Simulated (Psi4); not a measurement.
# CH3Br (bromomethane) at BHLYP/cc-pVTZ

Aim: the vertical ionisation energy of CH3Br (bromomethane) at BHLYP/cc-pVTZ, from 2 runs. 

The results are computed with Psi4 1.11.

1 further run of the same task is left out (set aside as unsound or not needed).

**Measured values to compare with.**

From NIST CCCBDB, for the gas: dipole moment 1.81 D.

The runs below are set against these values where they give the same quantity.

## (1) The molecule

CH3Br has 5 atoms, charge 0, and is taken as a singlet. SMILES: `CBr`. Geometry: relaxed at PBE0-D4/def2-TZVP.

Bond lengths: C1–Br2 1.933 Å, C1–H3 1.086 Å, C1–H4 1.086 Å, C1–H5 1.086 Å. Angles: Br2–C1–H3 108.0°, Br2–C1–H4 108.0°, Br2–C1–H5 108.0°, H3–C1–H4 110.9°, H3–C1–H5 110.9°, H4–C1–H5 110.9°.

## (2) A single-point energy at BHLYP/cc-pVTZ

Input file calc.py:

```python
import psi4

psi4.set_memory(1600000000)
psi4.set_num_threads(1)
psi4.set_output_file('ch3br.out', False)

molecule = psi4.geometry("""
0 1
C
Br 1 1.932518
H 1 1.086124 2 107.96889
H 1 1.086087 3 110.92702 2 118.1162
H 1 1.085947 4 110.92842 3 -123.76017
units angstrom
symmetry c1
no_reorient
no_com
""")

psi4.set_options({
    'reference': 'rks',
    'puream': True,
    'e_convergence': 1e-09,
    'd_convergence': 1e-08,
    'scf_type': 'pk',
    'dft_radial_points': 99,
    'dft_spherical_points': 590,
})

energy_value, wavefunction = psi4.energy("bhhlyp/cc-pVTZ", molecule=molecule, return_wfn=True)
psi4.oeprop(wavefunction, "QUADRUPOLE", "DIPOLE", "MAYER_INDICES")
print('E =', round(energy_value, 9))
```

Started as:

```
$ python calc.py
```

ch3br.out:

```text
[...]
  Running in c1 symmetry.
[...]
  Nuclear repulsion =   89.459743713865947
[...]
  Multiplicity = 1
[...]
  Nalpha       = 22
  Nbeta        = 22
[...]
    Number of basis functions: 115
[...]
   @RKS iter   1: -2613.84433944310740   -1.63913e+00   9.44458e-03 DIIS/ADIIS
[...]
   @RKS iter   9: -2614.09179153076093   -7.82165e-11   9.33873e-09 DIIS
[...]
    Orbital Energies [Eh]
    ---------------------
    Doubly Occupied:
       1A   -485.591055     2A    -63.509591     3A    -57.150330
       4A    -57.147569     5A    -57.147569     6A    -10.639064
       7A     -9.126247     8A     -6.873041     9A     -6.863201
      10A     -6.863201    11A     -2.848041    12A     -2.844625
      13A     -2.844625    14A     -2.835519    15A     -2.835519
      16A     -0.914044    17A     -0.766432    18A     -0.518309
      19A     -0.518278    20A     -0.441822    21A     -0.333887
      22A     -0.333883
[...]
  @RKS Final Energy: -2614.09179153076093
   => Energetics <=
    Nuclear Repulsion Energy =             89.4597437138659473
    One-Electron Energy =               -3813.9452606847457901
    Two-Electron Energy =                1160.3269414199146468
    DFT Exchange-Correlation Energy =     -49.9332159797960031
    Empirical Dispersion Energy =           0.0000000000000000
    VV10 Nonlocal Energy =                  0.0000000000000000
    Total Energy =                      -2614.0917915307609292
[...]
 Multipole Moments:
 ------------------------------------------------------------------------------------
     Multipole            Electronic (a.u.)      Nuclear  (a.u.)        Total (a.u.)
 ------------------------------------------------------------------------------------
 L = 1.  Multiply by 2.5417464519 to convert [e a0] to [Debye]
 Dipole X            :          0.0001974           -0.0002055           -0.0000081
 Dipole Y            :         -0.0001406            0.0001408            0.0000002
 Dipole Z            :          7.3970506           -8.1730850           -0.7760343
 Magnitude           :                                                    0.7760343
 L = 2.  Multiply by 1.3450342976 to convert [e a0^2] to [Debye ang]
 Quadrupole XX       :        -24.9489017            5.7163034          -19.2325984
 Quadrupole XY       :         -0.0002959            0.0002951           -0.0000008
[...]
```

On the terminal:

```text
Memory set to   1.490 GiB by Python driver.
  Threads set to 1 by Python driver.
E = -2614.091791531
```

It took 22 s on 1 thread of Intel Xeon 6975P-C (Granite Rapids), shared host; peak memory 1.5 GiB.

## (3) The doublet cation: energy and gradient at UBHLYP/cc-pVTZ

Input file calc.in:

```
memory 1600 mb

molecule molecule1 {
  1 2
  C     -0.106300     0.123600     0.088400
  Br     1.001100    -1.164400    -0.833200
  H      0.516500     0.973700     0.351300
  H     -0.506300    -0.354100     0.978000
  H     -0.905000     0.421200    -0.584500
  symmetry c1
  no_reorient
  no_com
}

set {
  basis                cc-pVTZ
  reference            uks
  puream               true
  e_convergence        1e-09
  d_convergence        1e-08
  scf_type             pk
  dft_radial_points    99
  dft_spherical_points 590
  maxiter              200
}

energy_value, wavefunction = gradient("bhhlyp", return_wfn=True)
```

Started as:

```
$ psi4 calc.in calc.out -n 1
```

calc.out:

```text
[...]
  Running in c1 symmetry.
[...]
  Nuclear repulsion =   89.459743213779106
[...]
  Multiplicity = 2
[...]
  Nalpha       = 22
  Nbeta        = 21
[...]
    Number of basis functions: 115
[...]
   @UKS iter   1: -2613.53536627697667   -1.33016e+00   8.34674e-03 ADIIS/DIIS
[...]
   @UKS iter  13: -2613.70509051725321   -3.63798e-12   4.25300e-09 DIIS
[...]
   @S^2 Observed:                7.544791720E-01
[...]
    Orbital Energies [Eh]
    ---------------------
    Alpha Occupied:
       1A   -485.955386     2A    -63.870618     3A    -57.514829
       4A    -57.509635     5A    -57.507006     6A    -10.888385
       7A     -9.487400     8A     -7.239876     9A     -7.226422
      10A     -7.217193    11A     -3.211359    12A     -3.210010
      13A     -3.201491    14A     -3.193615    15A     -3.192401
      16A     -1.239757    17A     -1.040029    18A     -0.781593
      19A     -0.763992    20A     -0.733102    21A     -0.684178
      22A     -0.641130
    Alpha Virtual:
      23A     -0.219686    24A     -0.111478    25A     -0.065701
[...]
  @UKS Final Energy: -2613.70509051725321
   => Energetics <=
    Nuclear Repulsion Energy =             89.4597432137791060
    One-Electron Energy =               -3799.4442363869616202
    Two-Electron Energy =                1146.0424034410334571
    DFT Exchange-Correlation Energy =     -49.7630007851039338
    Empirical Dispersion Energy =           0.0000000000000000
    VV10 Nonlocal Energy =                  0.0000000000000000
    Total Energy =                      -2613.7050905172532111
[...]
 Multipole Moments:
 ------------------------------------------------------------------------------------
     Multipole            Electronic (a.u.)      Nuclear  (a.u.)        Total (a.u.)
 ------------------------------------------------------------------------------------
 L = 1.  Multiply by 2.5417464519 to convert [e a0] to [Debye]
 Dipole X            :        -62.3893948           63.3169746            0.9275798
 Dipole Y            :         72.5809633          -73.6456507           -1.0646874
 Dipole Z            :         51.9511885          -52.6984145           -0.7472261
 Magnitude           :                                                    1.5975951
[...]
  -Total Gradient:
     Atom            X                  Y                   Z
    ------   -----------------  -----------------  -----------------
       1        0.018310742654    -0.010764180933     0.003143584373
       2       -0.000331265575    -0.001320998235    -0.002698547249
       3       -0.005253477019     0.004974439027    -0.000224516951
       4       -0.006559365285     0.003268919511     0.000479221755
       5       -0.006167040970     0.003842278839    -0.000699398325
[...]
```

Run time: 70 s. Hardware: 1 thread of Intel Xeon 6975P-C (Granite Rapids), shared host; peak memory 1.5 GiB.

## (4) Summary of results

Level: BHLYP/cc-pVTZ.

```
                                          quantity           value
                       singlet CH3Br: total energy  -2614.09179 Eh
                      singlet CH3Br: dipole moment          1.97 D
                        singlet CH3Br: HOMO energy        -9.09 eV
                        singlet CH3Br: LUMO energy         0.95 eV
                      singlet CH3Br: HOMO–LUMO gap        10.04 eV
                      doublet cation: total energy  -2613.70509 Eh
doublet cation: HOMO energy (highest over α and β)       -17.07 eV
 doublet cation: LUMO energy (lowest over α and β)       -12.00 eV
                              doublet cation: ⟨S²⟩           0.754
          doublet cation: largest force on an atom      1.104 eV/Å
vertical ionisation energy (to the doublet cation)       10.523 eV
```

What this shows: The vertical ionisation energy comes to 10.52 eV (243 kcal/mol). The negative HOMO energy of the first species, 9.09 eV, lies 1.44 eV below that difference. At BHLYP/cc-pVTZ: Experiment gives 1.81 D for the dipole moment (NIST CCCBDB), so the computed value is 0.16 D (9 %) too high.
